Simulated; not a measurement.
# BHBr+ (triplet): one geometry, many settings

Aim: run BHBr+ (triplet) at one geometry under a spread of methods and options, and see what each costs and gives.

Program: an electronic-structure code, Gaussian basis. Level of theory: the settings change from run to run. These are calculated values, not measurements.

35 further runs of the same task are left out: 6 for a known fault of the program, 12 that didn't finish, 17 set aside as unsound or not needed. Runs told in other sessions of the task aren't counted.

## (1) The geometry

The geometry is a PBE0/def2-TZVP stationary point (not a proven minimum) of the parent state, kept for this charge and spin. No spin-orbit coupling is included. The filled d shell of Br may be among the frozen orbitals whatever the setting's name suggests.

3 atoms, charge 1, spin multiplicity 3.

Atoms are counted from 1 here; the program's logs count them from 0.

Bond lengths: B1–Br2 1.977 Å, B1–H3 1.279 Å. Angles: Br2–B1–H3 79.0°.

## (2) CASSCF(10,8)/cc-pVDZ

The input, in.yaml:

```yaml
crystal:
  periodic: [false, false, false]
  atoms:
    - {symbol: B, position_ang: [0.000000, -0.188124, 1.715115]}
    - {symbol: Br, position_ang: [0.000000, 0.011759, -0.252218]}
    - {symbol: H, position_ang: [0.000000, 1.085637, 1.598465]}
basis:
  gaussian: {orbitals: cc-pVDZ}
total_charge: 1
magnetization: {spin_polarized: false, initial_magnetization: 2}
correlation: {active_space: {window: {electrons: 10, orbitals: 8}, states: [{multiplicity: 3, weights: [1, 0.5, 1, 1]}], root: 0}}
output: {forces: true}
```

The run is started by

```console
$ dft run in.yaml --threads 1 --pin off --events-out ev --progress --plain --max-ram 2393MiB
```

The log of the run:

```text
Functional definition: HF
  name "HF"
  cite "Fock, Z. Phys. 61, 126 (1930) doi:10.1007/BF01340294"
  parent pbe
  exchange = exact_x
  correlation = 0
876 factors; integrals over basis functions are off by at most 2.1e-7 eV
mean field evaluation 1: about -70671.7282 eV, gradient 1.3e1 eV
mean field evaluation 2: about -70671.7535 eV, gradient 1.3e1 eV
mean field evaluation 4: about -70673.2992 eV, gradient 2.2e0 eV
mean field evaluation 8: about -70673.5151 eV, gradient 4.9e-1 eV
mean field evaluation 16: about -70673.5276 eV, gradient 2.7e-6 eV
mean field evaluation 32: about -70673.5220 eV, gradient 2.4e-1 eV
mean field evaluation 64: about -70672.4906 eV, gradient 2.7e-6 eV
mean field -70673.52755547 eV, -2597.2042334258 hartree, gradient 2.7e-6 eV, S^2 2.000000; 7 other end points of the search recorded, 0 dependent functions left out
reference -70673.52755547 eV, -2597.2042334258 hartree; 21, 19 occupied and 25, 27 virtual orbitals, 876 factors
state -70674.40002027 eV, -2597.2362959160 hartree
state -70673.07862208 eV, -2597.1877354281 hartree
state -70672.18932318 eV, -2597.1550542963 hartree
state -70671.49350204 eV, -2597.1294833412 hartree
the calculation of the forces begins
Total energy: -70674.40002027 eV, -2597.2362959160 hartree
Atom 0 at     0.000000    -0.188124     1.715115 Å, force     0.000000     1.247286    -1.213392 eV/Å
Atom 1 at     0.000000     0.011759    -0.252218 Å, force    -0.000000    -0.615693     0.242694 eV/Å
Atom 2 at     0.000000     1.085637     1.598465 Å, force    -0.000000    -0.631594     0.970698 eV/Å
Dipole moment:     0.000000     0.027709     0.628747 e Å
```

It took 10 s on 1 thread of INTEL XEON PLATINUM 8581C at 2.10GHz, shared host.

From the report: 3,136 determinants; active occupations (of the averaged states) 2.00, 1.97, 1.83, 1.69, 1.41, 0.76, 0.32, 0.03.

## (3) BCCD on ROHF/def2-SVP

The input, in.yaml:

```yaml
crystal:
  periodic: [false, false, false]
  atoms:
    - {symbol: B, position_ang: [0.000000, -0.188124, 1.715115]}
    - {symbol: Br, position_ang: [0.000000, 0.011759, -0.252218]}
    - {symbol: H, position_ang: [0.000000, 1.085637, 1.598465]}
basis:
  gaussian: {orbitals: def2-SVP}
total_charge: 1
magnetization: {spin_polarized: false, initial_magnetization: 2}
correlation: {method: bccd, electrons: valence}
scf: {lower_state_search: light}
output: {forces: true}
```

Same command.

The log of the run, shortened:

```text
Functional definition: HF
  name "HF"
  cite "Fock, Z. Phys. 61, 126 (1930) doi:10.1007/BF01340294"
  parent pbe
[...]
502 factors; integrals over basis functions are off by at most 1.0e-3 eV
[...]
mean field -70665.14528675 eV, -2596.8961907321 hartree, gradient 8.8e-6 eV, S^2 2.000000; 9 other end points of the search recorded, 0 dependent functions left out
[...]
determinant -70665.14528675 eV, -2596.8961907321 hartree, with singles and doubles -70673.06912672 eV, -2597.1873864803 hartree
determinant -70664.09556381 eV, -2596.8576141259 hartree, with singles and doubles -70671.86433131 eV, -2597.1431110655 hartree
determinant -70662.86882307 eV, -2596.8125322352 hartree, with singles and doubles -70670.89524413 eV, -2597.1074977686 hartree
determinant -70661.89217069 eV, -2596.7766409222 hartree, with singles and doubles -70670.28785682 eV, -2597.0851766964 hartree
10 core orbitals not correlated: weight in the atoms' cores, before any rotation towards them, 1.000 or more for the frozen orbitals, at most 0.000 for the correlated occupied ones
reference -70665.14528675 eV, -2596.8961907321 hartree; 11, 9 occupied and 30, 32 virtual orbitals, 502 factors
second order -7.32539413 eV of doubles, -0.09321405 eV of singles
cycle   1  -7.90952240 eV  change    1.4e-2 eV  update   1.0e-2
[...]
cycle  14  -7.90599139 eV  change   -6.9e-8 eV  update   4.3e-7
[...]
Total energy: -70673.05127814 eV, -2597.1867305568 hartree
Atom 0 at     0.000000    -0.188124     1.715115 Å, force    -0.000000     1.081233    -1.432461 eV/Å
Atom 1 at     0.000000     0.011759    -0.252218 Å, force    -0.000000    -0.621296     0.510923 eV/Å
Atom 2 at     0.000000     1.085637     1.598465 Å, force     0.000000    -0.459937     0.921538 eV/Å
Dipole moment:     0.000000     0.019681     0.628746 e Å
```

It took 10 s on 1 thread of INTEL XEON PLATINUM 8581C at 2.10GHz, shared host; peak memory 0.26 GiB.

From the report: correlation -7.9060 eV; largest double amplitude 0.04.

## (4) MP2 on UHF/cc-pVDZ

The input, in.yaml:

```yaml
crystal:
  periodic: [false, false, false]
  atoms:
    - {symbol: B, position_ang: [0.000000, -0.188124, 1.715115]}
    - {symbol: Br, position_ang: [0.000000, 0.011759, -0.252218]}
    - {symbol: H, position_ang: [0.000000, 1.085637, 1.598465]}
basis:
  gaussian: {orbitals: cc-pVDZ}
total_charge: 1
magnetization: {spin_polarized: true, initial_magnetization: 2}
correlation: {method: mp2, electrons: outside_noble_gas}
```

Same command.

The log of the run, shortened:

```text
Functional definition: HF
  name "HF"
  cite "Fock, Z. Phys. 61, 126 (1930) doi:10.1007/BF01340294"
  parent pbe
[...]
492 factors; integrals over basis functions are off by at most 9.5e-4 eV
[...]
mean field -70673.67485069 eV, -2597.2096464256 hartree, gradient 1.9e-6 eV, S^2 2.013931; 6 other end points of the search recorded, 0 dependent functions left out
15 core orbitals not correlated: weight in the atoms' cores, before any rotation towards them, 1.000 or more for the frozen orbitals, at most 0.000 for the correlated occupied ones
reference -70673.67485069 eV, -2597.2096464256 hartree; 6, 4 occupied and 25, 27 virtual orbitals, 492 factors
second order -4.14173148 eV of doubles, -0.00000000 eV of singles
Total energy: -70677.81658218 eV, -2597.3618522502 hartree
```

It took 1.2 s on 1 thread of INTEL XEON PLATINUM 8581C at 2.10GHz, shared host.

From the report: ⟨S²⟩ of the determinant 2.014 (pure triplet: 2.00).

## (5) HF (ROHF)/cc-pVDZ

in.yaml, as its differences from that of step 4:

```diff
@@ -9,3 +9,6 @@
 total_charge: 1
-magnetization: {spin_polarized: true, initial_magnetization: 2}
-correlation: {method: mp2, electrons: outside_noble_gas}
+magnetization: {spin_polarized: false, initial_magnetization: 2}
+hamiltonian: {xc: hf}
+accuracy: high
+scf: {lower_state_search: off}
+output: {orbitals: {seedname: orbitals}}
```

The command is unchanged.

The log of the run:

```text
Functional definition: HF
  name "HF"
  cite "Fock, Z. Phys. 61, 126 (1930) doi:10.1007/BF01340294"
  parent pbe
  exchange = exact_x
  correlation = 0
these checks for a lower state are left out or cut short: stability, starts, cluster_reference, orbital_swaps, neighbouring_geometries, increment
917 factors; integrals over basis functions are off by at most 4.6e-9 eV
mean field evaluation 1: about -70671.7242 eV, gradient 1.3e1 eV
mean field evaluation 2: about -70671.7552 eV, gradient 1.3e1 eV
mean field evaluation 4: about -70673.2988 eV, gradient 2.2e0 eV
mean field evaluation 8: about -70673.4879 eV, gradient 8.7e-1 eV
mean field evaluation 16: about -70673.5276 eV, gradient 1.5e-5 eV
mean field -70673.52755553 eV, -2597.2042334283 hartree, gradient 2.5e-8 eV, S^2 2.000000; 0 other end points of the search recorded, 0 dependent functions left out
reference -70673.52755553 eV, -2597.2042334283 hartree; 21, 19 occupied and 25, 27 virtual orbitals, 917 factors
Total energy: -70673.52755553 eV, -2597.2042334283 hartree
Checks for a lower state left out: stability, starts, cluster_reference, orbital_swaps, neighbouring_geometries, increment
```

Run time: 0.82 s. Hardware: 1 thread of INTEL XEON PLATINUM 8581C at 2.10GHz, shared host.

## (6) NEVPT2(6,6)/6-31G*

The input, in.yaml:

```yaml
crystal:
  periodic: [false, false, false]
  atoms:
    - {symbol: B, position_ang: [0.000000, -0.188124, 1.715115]}
    - {symbol: Br, position_ang: [0.000000, 0.011759, -0.252218]}
    - {symbol: H, position_ang: [0.000000, 1.085637, 1.598465]}
basis:
  gaussian: {orbitals: "6-31G*"}
total_charge: 1
magnetization: {spin_polarized: false, initial_magnetization: 2}
correlation: {method: sc_nevpt2, electrons: outside_noble_gas, active_space: {window: {electrons: 6, orbitals: 6}}}
```

Same command.

The log of the run, shortened:

```text
Functional definition: HF
  name "HF"
  cite "Fock, Z. Phys. 61, 126 (1930) doi:10.1007/BF01340294"
  parent pbe
[...]
504 factors; integrals over basis functions are off by at most 8.7e-4 eV
[...]
mean field -70665.76608621 eV, -2596.9190046917 hartree, gradient 3.0e-6 eV, S^2 2.000000; 7 other end points of the search recorded, 0 dependent functions left out
reference -70665.76608621 eV, -2596.9190046917 hartree; 21, 19 occupied and 31, 33 virtual orbitals, 504 factors
state -70666.71588024 eV, -2596.9539089784 hartree
state -70666.71588024 eV, -2596.9539089784 hartree; corrected -70670.05755045 eV, -2597.0767130935 hartree
state -70666.52442091 eV, -2596.9468729779 hartree
state -70666.52442091 eV, -2596.9468729779 hartree; corrected -70669.89625983 eV, -2597.0707857726 hartree
state -70666.71588024 eV, -2596.9539089784 hartree; corrected -70670.05755045 eV, -2597.0767130935 hartree
Total energy: -70670.05755045 eV, -2597.0767130935 hartree
```

Run time: 4.1 s. Hardware: 1 thread of INTEL XEON PLATINUM 8581C at 2.10GHz, shared host.

From the report: 400 determinants; active occupations 1.98, 1.97, 1.01, 1.00, 0.03, 0.02.

## (7) CCSD(T) on UHF/cc-pVDZ

The input, in.yaml:

```yaml
crystal:
  periodic: [false, false, false]
  atoms:
    - {symbol: B, position_ang: [0.000000, -0.188124, 1.715115]}
    - {symbol: Br, position_ang: [0.000000, 0.011759, -0.252218]}
    - {symbol: H, position_ang: [0.000000, 1.085637, 1.598465]}
basis:
  gaussian: {orbitals: cc-pVDZ, point_charges: [{charge: 0.50, position_ang: [4.326, -0.679, 0.032]}]}
total_charge: 1
magnetization: {spin_polarized: true, initial_magnetization: 2}
hamiltonian: {pseudopotentials: {relativity: none}}
correlation: {method: ccsd_t, electrons: outside_noble_gas}
output: {forces: true}
```

Same command.

The log of the run, shortened:

```text
Functional definition: HF
  name "HF"
  cite "Fock, Z. Phys. 61, 126 (1930) doi:10.1007/BF01340294"
  parent pbe
[...]
492 factors; integrals over basis functions are off by at most 9.5e-4 eV
[...]
mean field -70672.12402684 eV, -2597.1526547001 hartree, gradient 1.7e-6 eV, S^2 2.014260; 6 other end points of the search recorded, 0 dependent functions left out
determinant -70672.12402684 eV, -2597.1526547001 hartree, with singles and doubles -70677.01482532 eV, -2597.3323882292 hartree
determinant -70670.97719585 eV, -2597.1105094388 hartree, with singles and doubles -70675.73025479 eV, -2597.2851811331 hartree
determinant -70669.97561936 eV, -2597.0737021815 hartree, with singles and doubles -70674.91517226 eV, -2597.2552274025 hartree
determinant -70669.14861835 eV, -2597.0433104552 hartree, with singles and doubles -70674.20063156 eV, -2597.2289685159 hartree
15 core orbitals not correlated: weight in the atoms' cores, before any rotation towards them, 1.000 or more for the frozen orbitals, at most 0.000 for the correlated occupied ones
reference -70672.12402684 eV, -2597.1526547001 hartree; 6, 4 occupied and 25, 27 virtual orbitals, 492 factors
second order -4.14536041 eV of doubles, -0.00000000 eV of singles
cycle   1  -4.89098745 eV  change   -1.9e-4 eV  update   2.7e-3
[...]
cycle  14  -4.89305438 eV  change   -2.0e-7 eV  update   3.6e-7
perturbative correction -0.15652887 eV, -0.0057523300 hartree
[...]
Total energy: -70677.17361009 eV, -2597.3382234619 hartree
Atom 0 at     0.000000    -0.188124     1.715115 Å, force    -0.113999     0.728098    -1.075298 eV/Å
Atom 1 at     0.000000     0.011759    -0.252218 Å, force    -0.170310    -0.500442     0.329872 eV/Å
Atom 2 at     0.000000     1.085637     1.598465 Å, force    -0.022487    -0.178354     0.786732 eV/Å
Dipole moment:    -0.062469     0.045788     0.635710 e Å
```

Wall time 3.6 s (1 thread of INTEL XEON PLATINUM 8581C at 2.10GHz, shared host).

From the report: ⟨S²⟩ of the determinant 2.014 (pure triplet: 2.00); correlation -5.0496 eV; T1 0.028; largest double amplitude 0.04.

## (8) BCCD on ROHF/cc-pVDZ

The input, in.yaml:

```yaml
crystal:
  periodic: [false, false, false]
  atoms:
    - {symbol: B, position_ang: [0.000000, -0.188124, 1.715115]}
    - {symbol: Br, position_ang: [0.000000, 0.011759, -0.252218]}
    - {symbol: H, position_ang: [0.000000, 1.085637, 1.598465]}
basis:
  gaussian: {orbitals: cc-pVDZ}
total_charge: 1
magnetization: {spin_polarized: false, initial_magnetization: 2}
hamiltonian: {pseudopotentials: {relativity: scalar}}
correlation: {method: bccd, electrons: outside_noble_gas}
output: {forces: true}
```

Launched as before.

The log of the run, shortened:

```text
Functional definition: HF
  name "HF"
  cite "Fock, Z. Phys. 61, 126 (1930) doi:10.1007/BF01340294"
  parent pbe
[...]
492 factors; integrals over basis functions are off by at most 9.5e-4 eV
[...]
mean field -71344.66594888 eV, -2621.8681144697 hartree, gradient 2.2e-6 eV, S^2 2.000000; 9 other end points of the search recorded, 0 dependent functions left out
[...]
determinant -71344.66594888 eV, -2621.8681144697 hartree, with singles and doubles -71349.67205421 eV, -2622.0520854476 hartree
determinant -71343.65003528 eV, -2621.8307803338 hartree, with singles and doubles -71348.49666809 eV, -2622.0088908042 hartree
determinant -71342.47632150 eV, -2621.7876471480 hartree, with singles and doubles -71347.58389772 eV, -2621.9753471120 hartree
determinant -71341.32269794 eV, -2621.7452522639 hartree, with singles and doubles -71346.81967134 eV, -2621.9472623105 hartree
15 core orbitals not correlated: weight in the atoms' cores, before any rotation towards them, 1.000 or more for the frozen orbitals, at most 0.000 for the correlated occupied ones
reference -71344.66594888 eV, -2621.8681144697 hartree; 6, 4 occupied and 25, 27 virtual orbitals, 492 factors
second order -4.17769221 eV of doubles, -0.09146715 eV of singles
cycle   1  -4.99883509 eV  change    7.3e-3 eV  update   1.1e-2
[...]
cycle  14  -4.99591329 eV  change   -7.4e-8 eV  update   4.4e-7
[...]
Total energy: -71349.66186217 eV, -2622.0517108969 hartree
Relativity: scalar
Atom 0 at     0.000000    -0.188124     1.715115 Å, force    -0.000000     0.957202    -1.225616 eV/Å
Atom 1 at     0.000000     0.011759    -0.252218 Å, force     0.000000    -0.599889     0.315939 eV/Å
Atom 2 at     0.000000     1.085637     1.598465 Å, force     0.000000    -0.357314     0.909677 eV/Å
Dipole moment:    -0.000000     0.021136     0.626395 e Å
```

Run time: 4.5 s. Hardware: 1 thread of INTEL XEON PLATINUM 8581C at 2.10GHz, shared host.

From the report: correlation -4.9959 eV; largest double amplitude 0.04.

## (9) CASSCF(4,7)/cc-pVDZ

in.yaml, as its differences from that of step 8:

```diff
@@ -10,4 +10,4 @@
 magnetization: {spin_polarized: false, initial_magnetization: 2}
-hamiltonian: {pseudopotentials: {relativity: scalar}}
-correlation: {method: bccd, electrons: outside_noble_gas}
+correlation: {active_space: {window: {electrons: 4, orbitals: 7}}}
+scf: {lower_state_search: light}
 output: {forces: true}
```

Launched as before.

The log of the run, shortened:

```text
Functional definition: HF
  name "HF"
  cite "Fock, Z. Phys. 61, 126 (1930) doi:10.1007/BF01340294"
  parent pbe
[...]
492 factors; integrals over basis functions are off by at most 9.5e-4 eV
[...]
mean field -70673.52750172 eV, -2597.2042314506 hartree, gradient 2.7e-6 eV, S^2 2.000000; 7 other end points of the search recorded, 0 dependent functions left out
reference -70673.52750172 eV, -2597.2042314506 hartree; 21, 19 occupied and 25, 27 virtual orbitals, 492 factors
state -70674.41800570 eV, -2597.2369568685 hartree
[...]
Total energy: -70674.41800570 eV, -2597.2369568685 hartree
Atom 0 at     0.000000    -0.188124     1.715115 Å, force     0.000000     1.413992    -0.836894 eV/Å
Atom 1 at     0.000000     0.011759    -0.252218 Å, force    -0.000000    -0.766087    -0.481176 eV/Å
Atom 2 at     0.000000     1.085637     1.598465 Å, force    -0.000000    -0.647905     1.318070 eV/Å
Dipole moment:    -0.000000    -0.014940     0.674298 e Å
```

Wall time 4.2 s (1 thread of INTEL XEON PLATINUM 8581C at 2.10GHz, shared host).

From the report: 441 determinants; active occupations 1.96, 1.00, 1.00, 0.02, 0.01, 0.01, 0.01.

## (10) CCSD on UHF/cc-pVDZ

The input, in.yaml:

```yaml
crystal:
  periodic: [false, false, false]
  atoms:
    - {symbol: B, position_ang: [0.000000, -0.188124, 1.715115]}
    - {symbol: Br, position_ang: [0.000000, 0.011759, -0.252218]}
    - {symbol: H, position_ang: [0.000000, 1.085637, 1.598465]}
basis:
  gaussian: {orbitals: cc-pVDZ, point_charges: [{charge: -0.50, position_ang: [3.738, 0.815, -0.540]}]}
total_charge: 1
magnetization: {spin_polarized: true, initial_magnetization: 2}
correlation: {method: ccsd, electrons: outside_noble_gas}
output: {forces: true}
```

Launched as before.

The log of the run, shortened:

```text
Functional definition: HF
  name "HF"
  cite "Fock, Z. Phys. 61, 126 (1930) doi:10.1007/BF01340294"
  parent pbe
[...]
492 factors; integrals over basis functions are off by at most 9.5e-4 eV
[...]
mean field -70675.40064722 eV, -2597.2730682780 hartree, gradient 1.9e-6 eV, S^2 2.013559; 8 other end points of the search recorded, 0 dependent functions left out
determinant -70675.40064722 eV, -2597.2730682780 hartree, with singles and doubles -70680.30076087 eV, -2597.4531441335 hartree
determinant -70674.46942478 eV, -2597.2388464848 hartree, with singles and doubles -70679.23065972 eV, -2597.4138186415 hartree
determinant -70673.25404962 eV, -2597.1941822715 hartree, with singles and doubles -70678.21714149 eV, -2597.3765725334 hartree
determinant -70672.32463239 eV, -2597.1600268183 hartree, with singles and doubles -70677.37764677 eV, -2597.3457216716 hartree
determinant -70671.91260775 eV, -2597.1448851920 hartree, with singles and doubles -70676.61690811 eV, -2597.3177650414 hartree
15 core orbitals not correlated: weight in the atoms' cores, before any rotation towards them, 1.000 or more for the frozen orbitals, at most 0.000 for the correlated occupied ones
reference -70675.40064722 eV, -2597.2730682780 hartree; 6, 4 occupied and 25, 27 virtual orbitals, 492 factors
second order -4.14626360 eV of doubles, -0.00000000 eV of singles
cycle   1  -4.90035074 eV  change   -2.4e-4 eV  update   2.8e-3
[...]
cycle  15  -4.90269582 eV  change   -1.4e-7 eV  update   2.0e-7
[...]
Total energy: -70680.30334303 eV, -2597.4532390261 hartree
Atom 0 at     0.000000    -0.188124     1.715115 Å, force     0.105181     1.030223    -1.384899 eV/Å
Atom 1 at     0.000000     0.011759    -0.252218 Å, force     0.250743    -0.576041     0.353674 eV/Å
Atom 2 at     0.000000     1.085637     1.598465 Å, force     0.029437    -0.374206     0.931624 eV/Å
Dipole moment:     0.068164     0.035289     0.569037 e Å
```

Wall time 3.6 s (1 thread of INTEL XEON PLATINUM 8581C at 2.10GHz, shared host).

From the report: ⟨S²⟩ of the determinant 2.014 (pure triplet: 2.00); correlation -4.9027 eV; T1 0.029; largest double amplitude 0.04.

## (11) All runs side by side


```csv
level,correlated,functions,energy (eV),from UCCSDT(Q) (meV),time
"CASSCF(10,8)/cc-pVDZ (lowest root of an average)",,46,-70674.4000,,10 s
BCCD on ROHF/def2-SVP,valence,51,-70673.0513,,10 s
MP2 on UHF/cc-pVDZ,outside noble gas,46,-70677.8166,954.6,1.2 s
HF (ROHF)/cc-pVDZ,,46,-70673.5276,5243.6,0.82 s
"NEVPT2(6,6)/6-31G*",outside noble gas,52,-70670.0576,,4.1 s
CCSD(T) on UHF/cc-pVDZ (beside a point charge),outside noble gas,46,-70677.1736,,3.6 s
BCCD on ROHF/cc-pVDZ (relativity set),outside noble gas,46,-71349.6619,,4.5 s
"CASSCF(4,7)/cc-pVDZ",,46,-70674.4180,4353.2,4.2 s
CCSD on UHF/cc-pVDZ (beside a point charge),outside noble gas,46,-70680.3033,,3.6 s
```

## (12) Summary of results

```
quantity                                                   value
    runs                                                       9
quickest                               HF (ROHF)/cc-pVDZ, 0.82 s
 slowest  CASSCF(10,8)/cc-pVDZ (lowest root of an average), 10 s
```

Total energies in different bases, with other cores or another treatment of relativity can't be set against each other. «valence» and «outside noble gas» are the program's key words; the logs give how many orbitals each freezes, and for Ga to Kr the 3d shell needn't follow the word's plain sense. CASSCF(10,8)/cc-pVDZ (lowest root of an average) took 12 times as long as HF (ROHF)/cc-pVDZ; the jobs differ in more than the method. Hartree-Fock, CASSCF and CASCI lack dynamic correlation by design.

Hardware used for the timed runs behind this: one thread of Intel Xeon Platinum 8581C. The machines were shared, and the program was a development build.
